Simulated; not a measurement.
**HBrCl (doublet): inputs that go wrong at distance Cl1–H2 along a hydrogen transfer = 1.388 Å**

2 inputs are run for HBrCl (doublet) as typed; the log has to tell whether the result can be used and what must change.

Method: the settings change from run to run; program: unnamed code, Gaussian basis.

## Step 1: The system

The geometry derives from fragments relaxed apart (PBE0/def2-TZVP) and kept rigid, so it is no stationary point. A hydrogen atom is moved between rigid fragments. No spin-orbit coupling is included. The filled d shell of Br counts as core when cores are frozen.

3 atoms, charge 0, spin multiplicity 2.

Atoms are counted from 1 here; the program's logs count them from 0.

Bond lengths: Cl1–H2 1.388 Å.

## Step 2: Try 1

File in.yaml:

```yaml
crystal:
  periodic: [false, false, false]
  atoms:
    - {symbol: Cl, position_ang: [0.000000, 0.000000, -1.653000]}
    - {symbol: H, position_ang: [0.000000, 0.000000, -0.265000]}
    - {symbol: Br, position_ang: [0.000000, 0.000000, 1.918000]}
basis:
  gaussian: {orbitals: cc-pVDZ}
magnetization: {spin_polarized: false, initial_magnetization: 1}
correlation: {method: sc_nevpt2, electrons: valence, active_space: {window: {electrons: 15, orbitals: 8}}}
accuracy: high
output: {forces: true}
```

Started as:

```
dft run in.yaml --threads 1 --pin off --events-out ev --progress --plain --max-ram 2393MiB
```

The program printed:

```text
Functional definition: HF
  name "HF"
  cite "Fock, Z. Phys. 61, 126 (1930) doi:10.1007/BF01340294"
  parent pbe
  exchange = exact_x
  correlation = 0
927 factors; integrals over basis functions are off by at most 4.6e-9 eV
mean field evaluation 1: about -82516.2480 eV, gradient 1.3e1 eV
mean field evaluation 2: about -82516.2581 eV, gradient 1.3e1 eV
mean field evaluation 4: about -82516.9355 eV, gradient 1.2e0 eV
mean field evaluation 8: about -82516.9498 eV, gradient 1.4e-1 eV
mean field evaluation 16: about -82516.9502 eV, gradient 6.8e-9 eV
mean field evaluation 32: about -82516.7534 eV, gradient 1.5e0 eV
mean field evaluation 64: about -82516.7803 eV, gradient 2.9e-1 eV
mean field evaluation 96: about -82514.1844 eV, gradient 6.5e0 eV
mean field -82516.95016053 eV, -3032.4419864017 hartree, gradient 6.8e-9 eV, S^2 0.750000; 10 other end points of the search recorded, 0 dependent functions left out
reference -82516.95016053 eV, -3032.4419864017 hartree; 27, 26 occupied and 23, 24 virtual orbitals, 927 factors
state -82516.95016053 eV, -3032.4419864017 hartree
state -82516.95016053 eV, -3032.4419864017 hartree; corrected -82523.03738131 eV, -3032.6656876394 hartree
the calculation of the forces begins
Error: an active orbital is full or empty, and SC-NEVPT2 has no forces then: leave it out of the active space
```

It took 5 s on 1 thread of Arm Neoverse V1, shared host.

**Diagnosis.** The run stopped with an error. It says: «an active orbital is full or empty, and SC-NEVPT2 has no forces then: leave it out of the active space». Cure: drop the forces, or choose an active space whose orbitals are all partly filled.

## Step 3: Try 2

File in.yaml:

```yaml
crystal:
  periodic: [false, false, false]
  atoms:
    - {symbol: Cl, position_ang: [0.000000, 0.000000, -1.653000]}
    - {symbol: H, position_ang: [0.000000, 0.000000, -0.265000]}
    - {symbol: Br, position_ang: [0.000000, 0.000000, 1.918000]}
basis:
  gaussian: {orbitals: 6-31G}
magnetization: {spin_polarized: false, initial_magnetization: 1}
correlation: {method: fic_mrcisd_q, electrons: outside_noble_gas, active_space: {window: {electrons: 4, orbitals: 3}}}
```

Same command.

The program printed:

```text
Functional definition: HF
  name "HF"
  cite "Fock, Z. Phys. 61, 126 (1930) doi:10.1007/BF01340294"
  parent pbe
  exchange = exact_x
  correlation = 0
434 factors; integrals over basis functions are off by at most 8.3e-4 eV
mean field evaluation 1: about -82505.9941 eV, gradient 1.2e1 eV
mean field evaluation 2: about -82506.0034 eV, gradient 1.2e1 eV
mean field evaluation 4: about -82506.7274 eV, gradient 1.1e0 eV
mean field evaluation 8: about -82506.7382 eV, gradient 3.8e-1 eV
mean field evaluation 16: about -82506.7400 eV, gradient 1.4e-6 eV
mean field evaluation 32: about -82506.7400 eV, gradient 8.2e-5 eV
mean field evaluation 64: about -82506.5972 eV, gradient 3.4e-1 eV
mean field evaluation 96: about -82506.7376 eV, gradient 8.3e-1 eV
mean field evaluation 128: about -82506.7400 eV, gradient 1.4e-6 eV
mean field -82506.73998937 eV, -3032.0667695324 hartree, gradient 1.4e-6 eV, S^2 0.750000; 11 other end points of the search recorded, 0 dependent functions left out
reference -82506.73998937 eV, -3032.0667695324 hartree; 27, 26 occupied and 17, 18 virtual orbitals, 434 factors
Error: 4 electrons in 3 orbitals form no window around the highest filled level of the reference
```

It took 1.8 s on 1 thread of Arm Neoverse V1, shared host.

Diagnosis: The run stopped with an error. The active window can't be built from these electrons and orbitals. To mend it, choose counts that fit the spin, the electrons and the basis.

## Step 4: How the runs ended

| try | level | ended | cause | time |
| --- | --- | --- | --- | --- |
| 1 | NEVPT2(15,8)/cc-pVDZ | stopped by an error | an active orbital is full or empty, and SC-NEVPT2 has no forces then: leave it out of the active space | 5 s |
| 2 | MRCISD+Q(4,3)/6-31G | stopped by an error | the active window can't be built from these electrons and orbitals | 1.8 s |

2 stopped by an error.
